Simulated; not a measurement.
# The cluster Li₅H₆ (doublet): one molecule under many settings

How do the results and run time of the cluster Li₅H₆ (doublet) respond when the settings are drawn wide?

Program: an electronic-structure code, Gaussian basis. Level of theory: the settings change from run to run. These are calculated values, not measurements.

## 1. The geometry

The geometry comes from an earlier relaxation with r2SCAN-D4 in a triple-zeta def2 set; it is a stationary point, not always the lowest conformer.

11 atoms, charge 0, spin multiplicity 2.

Atoms are counted from 1 here; the program's logs count them from 0.

Bond lengths: Li1–Li2 2.482 Å, Li1–Li3 2.488 Å, Li1–Li5 2.541 Å, Li1–H6 1.828 Å, Li1–H8 1.832 Å, Li1–H10 1.844 Å, Li2–Li3 2.534 Å, Li2–Li5 2.636 Å, Li2–H8 1.798 Å, Li2–H9 1.858 Å, Li2–H10 1.822 Å, Li3–Li5 2.644 Å, Li3–H6 1.795 Å, Li3–H9 1.867 Å, Li3–H10 1.825 Å, Li4–Li5 2.838 Å, Li4–H9 1.802 Å, Li5–H6 1.836 Å and more. Angles: Li2–Li1–Li3 61.3°, Li2–Li1–Li5 63.3°, Li2–Li1–H6 92.3°, Li2–Li1–H8 46.3°, Li2–Li1–H10 47.0°, Li3–Li1–Li5 63.4°, Li3–Li1–H6 46.1°, Li3–Li1–H8 92.8°, Li3–Li1–H10 47.0°, Li5–Li1–H6 46.2°, Li5–Li1–H8 46.4°, Li5–Li1–H10 96.1°, H6–Li1–H8 92.6°, H6–Li1–H10 93.0°, H8–Li1–H10 93.3°, Li1–Li2–Li3 59.5°, Li1–Li2–Li5 59.4°, Li1–Li2–H8 47.4° and more.

Coordinates:

```
Li   -1.5537    0.2882   -1.3943
Li    0.5598   -1.0089   -1.5021
Li   -0.3971   -0.2907    0.7315
Li    2.8823    0.5564    0.4574
Li    0.5897    1.5537   -0.8855
H    -0.9698    1.2626    0.0381
H    -0.7344   -0.3148    2.8164
H     0.0245    0.5133   -2.2961
H     1.3136   -0.1977   -0.0100
H    -1.0205   -1.3115   -0.6471
H    -0.6944   -1.0505    2.6916
```

## 2. PBEsol/def2-TZVP

Set apart from the defaults: multiplicity 4, D3(BJ) with three-body dispersion.

in.yaml reads:

```yaml
crystal:
  periodic: [false, false, false]
  atoms:
    - {symbol: Li, position_ang: [-1.553730, 0.288181, -1.394290]}
    - {symbol: Li, position_ang: [0.559807, -1.008902, -1.502140]}
    - {symbol: Li, position_ang: [-0.397148, -0.290691, 0.731543]}
    - {symbol: Li, position_ang: [2.882335, 0.556352, 0.457445]}
    - {symbol: Li, position_ang: [0.589748, 1.553750, -0.885513]}
    - {symbol: H, position_ang: [-0.969752, 1.262625, 0.038124]}
    - {symbol: H, position_ang: [-0.734431, -0.314842, 2.816413]}
    - {symbol: H, position_ang: [0.024455, 0.513298, -2.296085]}
    - {symbol: H, position_ang: [1.313626, -0.197723, -0.009956]}
    - {symbol: H, position_ang: [-1.020502, -1.311549, -0.647144]}
    - {symbol: H, position_ang: [-0.694397, -1.050499, 2.691614]}
basis:
  gaussian: {orbitals: def2-TZVP}
magnetization: {spin_polarized: true, initial_magnetization: 3}
hamiltonian: {xc: {name: PBEsol}, dispersion: d3bjatm}
scf: {omitted_lower_state_checks: [starts]}
output: {forces: true}
```

The run is started by

```console
$ dft run in.yaml --threads 4 --pin off --events-out ev --progress --plain --max-ram 3916MiB
```

Standard output, cut to the lines that bear on the results:

```text
Functional definition: PBEsol
  name "PBEsol"
  cite "Perdew et al., Phys. Rev. Lett. 100, 136406 (2008) doi:10.1103/PhysRevLett.100.136406"
  cite "Perdew, Burke & Ernzerhof, Phys. Rev. Lett. 77, 3865 (1996) doi:10.1103/PhysRevLett.77.3865"
  parent pbesol
[...]
909 factors; their error is unknown
[...]
mean field -1102.77475207 eV, -40.5262246509 hartree, gradient 3.4e-6 eV, S^2 3.752803; 0 other end points of the search recorded, 0 dependent functions left out
[...]
reference -1102.77481692 eV, -40.5262270342 hartree; 12, 9 occupied and 94, 97 virtual orbitals, 909 factors
Total energy: -1102.90230465 eV, -40.5309121220 hartree
Atom 0 at    -1.553730     0.288181    -1.394290 Å, force    -0.826422    -0.057920    -0.072664 eV/Å
Atom 1 at     0.559807    -1.008902    -1.502140 Å, force     0.799409    -0.561071     0.024385 eV/Å
Atom 2 at    -0.397148    -0.290691     0.731543 Å, force     0.121462    -0.111077     0.347258 eV/Å
Atom 3 at     2.882335     0.556352     0.457445 Å, force    -0.039275    -0.007830    -0.111059 eV/Å
Atom 4 at     0.589748     1.553750    -0.885513 Å, force     0.608389     0.457602     0.278249 eV/Å
Atom 5 at    -0.969752     1.262625     0.038124 Å, force     0.039305     0.331486    -0.289684 eV/Å
Atom 6 at    -0.734431    -0.314842     2.816413 Å, force     0.006975     0.703653     0.089464 eV/Å
Atom 7 at     0.024455     0.513298    -2.296085 Å, force    -0.489491     0.014720     0.208268 eV/Å
Atom 8 at     1.313626    -0.197723    -0.009956 Å, force    -0.458073    -0.159238     0.029975 eV/Å
Atom 9 at    -1.020502    -1.311549    -0.647144 Å, force     0.216248     0.061468    -0.333159 eV/Å
Atom 10 at    -0.694397    -1.050499     2.691614 Å, force     0.021472    -0.671794    -0.171033 eV/Å
Dipole moment:    -0.350811    -0.337652     0.470960 e Å
Checks for a lower state left out: starts
```

Wall time 2 s (4 threads of Arm Neoverse V2, shared host).

Largest force 0.977 eV/Å, dipole 3.25 D, ⟨S²⟩ 3.753.

## 3. B2PLYP/def2-mTZVPP

This run has atoms shaken by 0.03 Å, the search for lower states set to off.

in.yaml reads:

```yaml
crystal:
  periodic: [false, false, false]
  atoms:
    - {symbol: Li, position_ang: [-1.542809, 0.335917, -1.418442]}
    - {symbol: Li, position_ang: [0.546569, -1.015621, -1.544390]}
    - {symbol: Li, position_ang: [-0.399574, -0.267729, 0.738274]}
    - {symbol: Li, position_ang: [2.899104, 0.573426, 0.398957]}
    - {symbol: Li, position_ang: [0.591442, 1.557226, -0.875680]}
    - {symbol: H, position_ang: [-1.018218, 1.277953, 0.061167]}
    - {symbol: H, position_ang: [-0.752232, -0.324597, 2.814623]}
    - {symbol: H, position_ang: [0.030568, 0.496994, -2.261545]}
    - {symbol: H, position_ang: [1.298750, -0.257541, 0.022875]}
    - {symbol: H, position_ang: [-0.999560, -1.267058, -0.629674]}
    - {symbol: H, position_ang: [-0.689726, -1.092345, 2.683370]}
basis:
  gaussian: {orbitals: def2-mTZVPP}
magnetization: {spin_polarized: true, initial_magnetization: 1}
hamiltonian: {xc: {name: B2PLYP}}
scf: {lower_state_search: off}
```

The command is unchanged.

Standard output, cut to the lines that bear on the results:

```text
Functional definition: B2PLYP
  name "B2PLYP"
  cite "Grimme, J. Chem. Phys. 124, 034108 (2006) doi:10.1063/1.2148954"
  cite "Becke, Phys. Rev. A 38, 3098 (1988) doi:10.1103/PhysRevA.38.3098"
  cite "Lee, Yang & Parr, Phys. Rev. B 37, 785 (1988) doi:10.1103/PhysRevB.37.785"
[...]
1029 factors; integrals over basis functions are off by at most 7.8e-4 eV
[...]
mean field -1117.27477309 eV, -41.0590905951 hartree, gradient 7.2e-6 eV, S^2 0.750424; 0 other end points of the search recorded, 0 dependent functions left out
reference -1117.27497531 eV, -41.0590980266 hartree; 11, 10 occupied and 74, 75 virtual orbitals, 1029 factors
second order -6.40562973 eV of doubles, -0.00000000 eV of singles
Total energy: -1119.00449534 eV, -41.1226567152 hartree
Checks for a lower state left out: stability, starts, cluster_reference, orbital_swaps, neighbouring_geometries, increment
```

It took 1.2 s on 4 threads of Arm Neoverse V2, shared host.

⟨S²⟩ 0.750.

## 4. B2PLYP/6-31G*

Options: finite nuclei, relativity set to scalar.

in.yaml reads:

```yaml
crystal:
  periodic: [false, false, false]
  atoms:
    - {symbol: Li, position_ang: [-1.553730, 0.288181, -1.394290]}
    - {symbol: Li, position_ang: [0.559807, -1.008902, -1.502140]}
    - {symbol: Li, position_ang: [-0.397148, -0.290691, 0.731543]}
    - {symbol: Li, position_ang: [2.882335, 0.556352, 0.457445]}
    - {symbol: Li, position_ang: [0.589748, 1.553750, -0.885513]}
    - {symbol: H, position_ang: [-0.969752, 1.262625, 0.038124]}
    - {symbol: H, position_ang: [-0.734431, -0.314842, 2.816413]}
    - {symbol: H, position_ang: [0.024455, 0.513298, -2.296085]}
    - {symbol: H, position_ang: [1.313626, -0.197723, -0.009956]}
    - {symbol: H, position_ang: [-1.020502, -1.311549, -0.647144]}
    - {symbol: H, position_ang: [-0.694397, -1.050499, 2.691614]}
basis:
  gaussian: {orbitals: "6-31G*", nuclear_model: gaussian}
magnetization: {spin_polarized: true, initial_magnetization: 1}
hamiltonian: {xc: {name: B2PLYP}, pseudopotentials: {relativity: scalar}}
scf: {omitted_lower_state_checks: [starts]}
output: {forces: true}
```

The command is unchanged.

Standard output, cut to the lines that bear on the results:

```text
Functional definition: B2PLYP
  name "B2PLYP"
  cite "Grimme, J. Chem. Phys. 124, 034108 (2006) doi:10.1063/1.2148954"
  cite "Becke, Phys. Rev. A 38, 3098 (1988) doi:10.1103/PhysRevA.38.3098"
  cite "Lee, Yang & Parr, Phys. Rev. B 37, 785 (1988) doi:10.1103/PhysRevB.37.785"
[...]
897 factors; integrals over basis functions are off by at most 9.5e-4 eV
[...]
mean field -1116.81601065 eV, -41.0422313865 hartree, gradient 2.4e-6 eV, S^2 0.750354; 0 other end points of the search recorded, 0 dependent functions left out
reference -1116.81621189 eV, -41.0422387818 hartree; 11, 10 occupied and 76, 77 virtual orbitals, 897 factors
second order -3.52020957 eV of doubles, -0.00000000 eV of singles
[...]
Total energy: -1117.76666848 eV, -41.0771674170 hartree
Relativity: scalar
Atom 0 at    -1.553730     0.288181    -1.394290 Å, force    -0.034387     0.000123    -0.025527 eV/Å
[...]
Atom 2 at    -0.397148    -0.290691     0.731543 Å, force     0.007265    -0.023622     0.009657 eV/Å
Atom 3 at     2.882335     0.556352     0.457445 Å, force     0.025779     0.021420    -0.002224 eV/Å
Atom 4 at     0.589748     1.553750    -0.885513 Å, force     0.046847     0.005192     0.009656 eV/Å
Atom 5 at    -0.969752     1.262625     0.038124 Å, force    -0.081066     0.150261     0.085094 eV/Å
Atom 6 at    -0.734431    -0.314842     2.816413 Å, force     0.006120    -0.192481    -0.003925 eV/Å
Atom 7 at     0.024455     0.513298    -2.296085 Å, force     0.034071     0.058493    -0.169836 eV/Å
Atom 8 at     1.313626    -0.197723    -0.009956 Å, force     0.074015    -0.012949     0.037321 eV/Å
Atom 9 at    -1.020502    -1.311549    -0.647144 Å, force    -0.090646    -0.164176     0.010203 eV/Å
Atom 10 at    -0.694397    -1.050499     2.691614 Å, force    -0.012977     0.182512     0.057988 eV/Å
Dipole moment:    -0.550024    -0.692671     0.065501 e Å
Checks for a lower state left out: starts
```

Wall time 4.7 s (4 threads of Arm Neoverse V2, shared host).

Largest force 0.193 eV/Å, dipole 4.26 D, ⟨S²⟩ 0.750.

## 5. All runs side by side

```
             level  charge  multiplicity  geometry  functions  energy (eV)   time
  PBEsol/def2-TZVP       0             4   relaxed        106    -1102.902    2 s
B2PLYP/def2-mTZVPP       0             2    shaken         85    -1119.004  1.2 s
     B2PLYP/6-31G*       0             2   relaxed         87    -1117.767  4.7 s
```

## 6. Outcome

```
quantity                      value
    runs                          3
quickest  B2PLYP/def2-mTZVPP, 1.2 s
 slowest       B2PLYP/6-31G*, 4.7 s
```

**Reading.** The runs differ in state or geometry as well as level, so their energies can't be set against each other. Run time spans a factor of 4, from B2PLYP/def2-mTZVPP to B2PLYP/6-31G*. The jobs differ in tasks and options as well as level. At the r2SCAN-D4/def2-TZVP geometry and in the same state, runs without warnings or point charges leave forces up to 0.19 eV/Å (B2PLYP/6-31G*).
